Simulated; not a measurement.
# AlGaN2: a line through a two-coordinate scan, part 2 of 2

Aim: follow the energy of AlGaN₂ (P-4m2, No. 115; 8 atoms in the cell) along one coordinate, shift of Al1 along [0 0 1], with the other held at shift of Al1 along [1 0 0] = −0.470 Å.

DFT PBEsol, scalar-relativistic, plane waves, PAW. The steps go on from the part before.

### 9 Point (−0.470 Å, 0.235 Å)

The input, input.yaml:

```yaml
crystal:
  lattice:
    - [0.0, 0.0, 4.4229814814]
    - [3.1426171979, 3.1426171979, 0.0]
    - [-3.1426171979, 3.1426171979, 0.0]
  atoms:
    - { symbol: Al, position: [0.5531315813, 0.4252215637, 0.0747784363] }
    - { symbol: Al, position: [0.5, 0.0, 0.5] }
    - { symbol: Ga, position: [0.0, 0.5, 0.5] }
    - { symbol: Ga, position: [0.0, 0.0, 0.0] }
    - { symbol: "N", position: [0.7396036575, 0.25, 0.75] }
    - { symbol: "N", position: [0.7396036575, 0.75, 0.25] }
    - { symbol: "N", position: [0.2603963425, 0.75, 0.75] }
    - { symbol: "N", position: [0.2603963425, 0.25, 0.25] }
basis:
  ecutwfc: 420
kpoints:
  mp_grid: { grid: [6, 6, 6] }
hamiltonian:
  xc: pbesol
  pseudopotentials: { kind: paw, paw: { folder: soft_1 } }
scf:
  occupations: { method: gaussian, width: 0.05 }
output:
  forces: true
  stress: true
  eigenvalues: true
```

On the command line:

```bash
dft run input.yaml --threads 2 --pin off --max-ram 4096MiB --backend cpu --events-out ev --progress --plain --runs-dir out
```

Standard output, cut to the lines that bear on the results:

```text
Warning: <dir> the record states the generating functional pbe (its physics header spells it `PBE`), which answers neither for hamiltonian.xc's functional nor for the pbesol family's — results may be inconsistent (PPs are generated against a specific XC)
[...]
Warning: RAYON_NUM_THREADS=2 ignored (pool sized by the plan → 2); use --threads N
[...]
Pseudopotentials: kind: paw
Pseudopotential: Al, paw, valence charge 3, recommended cutoff 420 eV (normal), <dir>
Pseudopotential: Ga, paw, valence charge 13, recommended cutoff 420 eV (normal), <dir>
Pseudopotential: N, paw, valence charge 5, recommended cutoff 420 eV (normal), <dir>
Functional definition: PBEsol
[...]
Crystal: 8 atoms, lattice volume = 87.363 Å³
Basis set: ecut = 420 eV, 1743 PW (Γ), exchange–correlation on 60×60×60 points (8 copies of the dense FFT grid, shifted against one another)
Bands: 34, of which v1, the nominal top of the filled ones, is band 26 counted from 1 (25 counted from 0)
Symmetry: 2 space group operations
[...]
SCF iter  10: F=-10055.664288 eV  HF=-10055.664288 eV  |F-HF|=3.73e-9  |Δ(HF+E_count)|=   1.51e-8  Δρ=3.23e-6  dr2=8.64e-9  ethr=1.92e-10  ⟨swp⟩=9.9  Hψ=9556  notcnv=0
[...]
SCF converged after 10 iterations
Free energy (F): -10055.664288 eV
[...]
E sigma→0 (E₀):  -10055.664288 eV
Fermi energy:    9.130264 eV
[...]
--- Forces (eV/Å), atoms counted from 1 ---
  atom   1  Al     6.21632083     0.00000000    -0.34920014
  atom   2  Al    -2.30680579     0.00000000    -0.82700780
  atom   3  Ga    -0.32525007     1.83625146     1.18218583
  atom   4  Ga    -0.32525007    -1.83625146     1.18218583
  atom   5  N     -0.28748429    -0.38151277     0.33539517
  atom   6  N     -0.28748429     0.38151277     0.33539517
  atom   7  N     -0.23239025     0.00000000     0.00757345
  atom   8  N     -2.45164709     0.00000000    -1.86649377
[...]
--- Stress (GPa, compression-positive) ---
        6.191498       0.000000       3.777442
        0.000000       1.203861      -0.000000
        3.777483      -0.000000       7.323022
  P = ⅓ Tr σ = 4.9061 GPa (49.061 kbar)
--- Band table (eV; the first three rows and the last of 68) ---
[...]
```

Run time: 22 s. Hardware: 2 threads of Arm Neoverse N1, shared host; peak memory 0.41 GiB.

That is 1.84 eV from the zero.

### 10 Point (−0.470 Å, 0.352 Å)

input.yaml: that of step 9 with these lines changed.

```diff
@@ -6,3 +6,3 @@
   atoms:
-    - { symbol: Al, position: [0.5531315813, 0.4252215637, 0.0747784363] }
+    - { symbol: Al, position: [0.5796973719, 0.4252215637, 0.0747784363] }
     - { symbol: Al, position: [0.5, 0.0, 0.5] }
```

On the command line:

```bash
dft run input.yaml --threads 2 --pin off --max-ram 4096MiB --backend cpu --events-out ev --progress --plain --runs-dir out
```

Standard output, cut to the lines that bear on the results:

```text
[...]
SCF converged after 9 iterations
Free energy (F): -10055.449112 eV
[...]
E sigma→0 (E₀):  -10055.449112 eV
Entropy (-TS):   -0.000000 eV (-0.000 meV/atom)
Fermi energy:    9.115721 eV
[...]
--- Forces (eV/Å), atoms counted from 1 ---
  atom   1  Al     4.35681681     0.00000000    -3.18373303
  atom   2  Al    -2.28291914     0.00000000    -1.12451727
  atom   3  Ga    -0.38756737     1.92763909     1.70219183
  atom   4  Ga    -0.38756737    -1.92763909     1.70219183
  atom   5  N     -0.05712635    -0.96162879     0.66590813
  atom   6  N     -0.05712635     0.96162879     0.66590813
  atom   7  N     -0.03834549     0.00000000    -0.07250579
  atom   8  N     -1.14619025     0.00000000    -0.35548704
[...]
--- Stress (GPa, compression-positive) ---
        5.655248       0.000000       0.973096
        0.000000       5.104240      -0.000000
        0.973094      -0.000000       4.202262
  P = ⅓ Tr σ = 4.9872 GPa (49.872 kbar)
--- Band table (eV; the first three rows and the last of 68) ---
[...]
```

Wall time 21 s (2 threads of Arm Neoverse N1, shared host); peak memory 0.41 GiB.

On the map this point reads 2.05 eV.

### 11 Grid point (−0.470 Å, 0.470 Å)

input.yaml: that of step 10 with these lines changed.

```diff
@@ -6,3 +6,3 @@
   atoms:
-    - { symbol: Al, position: [0.5796973719, 0.4252215637, 0.0747784363] }
+    - { symbol: Al, position: [0.6062631625, 0.4252215637, 0.0747784363] }
     - { symbol: Al, position: [0.5, 0.0, 0.5] }
```

On the command line:

```bash
dft run input.yaml --threads 2 --pin off --max-ram 4096MiB --backend cpu --events-out ev --progress --plain --runs-dir out
```

Standard output, cut to the lines that bear on the results:

```text
[...]
SCF converged after 10 iterations
Free energy (F): -10054.946163 eV
[...]
E sigma→0 (E₀):  -10054.946143 eV
Entropy (-TS):   -0.000040 eV (-0.005 meV/atom)
Fermi energy:    9.147395 eV
[...]
--- Forces (eV/Å), atoms counted from 1 ---
  atom   1  Al     3.02002562     0.00000000    -5.25149908
  atom   2  Al    -2.21631859     0.00000000    -1.37514217
  atom   3  Ga    -0.47425288     2.04795621     2.19030387
  atom   4  Ga    -0.47425288    -2.04795621     2.19030387
  atom   5  N      0.21828956    -1.67053800     0.93601074
  atom   6  N      0.21828956     1.67053800     0.93601074
  atom   7  N      0.13549040     0.00000000    -0.18259655
  atom   8  N     -0.42727496     0.00000000     0.55659036
[...]
--- Stress (GPa, compression-positive) ---
        6.437999       0.000000      -0.865605
        0.000000      10.135695      -0.000000
       -0.865629      -0.000000       1.498846
  P = ⅓ Tr σ = 6.0242 GPa (60.242 kbar)
--- Band table (eV; the first three rows and the last of 68) ---
[...]
```

Run time: 21 s. Hardware: 2 threads of Arm Neoverse N1, shared host; peak memory 0.41 GiB.

On the map this point reads 2.56 eV.

### 12 What came out

What follows sums up all 2 parts.

```
shift of Al1 along [0 0 1] (Å)  step  energy (eV)  slope (eV per Å)  pressure (GPa)  band gap on the k-mesh (eV)  largest force on an atom (eV/Å)
                        −0.470     3        11.07             −27.7            34.3                         1.62                             55.6
                        −0.352     4         8.05             −23.3            25.7                         1.83                             42.5
                        −0.235     5         5.62             −18.0            18.4                         1.78                             31.3
                        −0.117     6         3.82             −12.6            12.7                         1.55                             22.0
                         0.000     7         2.64              −7.6             8.6                         1.25                             14.8
                         0.117     8         2.00              −3.3             6.0                         0.93                              9.4
                         0.235     9         1.84               0.3             4.9                         0.59                              6.2
                         0.352    10         2.05               3.2             5.0                         0.32                              5.4
                         0.470    11         2.56               5.3             6.0                         0.14                              6.1
```

Energies count from the relaxed crystal. Slopes come from the forces (and the stress, where the cell changes), not from differences of energies.

**Reading.** The lowest point computed on the line is at 0.235 Å, 1.84 eV from the zero. A fit to energies and slopes at the lowest point and its two neighbours puts the minimum at 0.2227 Å, with a curvature of about 28 eV per Å². The highest point computed, at −0.470 Å, lies 9.23 eV above the lowest. This is one cut through a surface in two coordinates; the map's lowest point lies off it. A rigid map gives upper bounds: relaxing the other coordinates can only lower a point. The host is rigid and the atom is kept to this plane, so wells and barriers of the map are not those of diffusion. Where forces pass 15 eV/Å atoms stand far too close, the PAW spheres overlap strongly and those numbers are rough.

The gaps are Kohn-Sham values of a semilocal functional, not quasiparticle or optical gaps. Such gaps usually fall short of the measured ones.
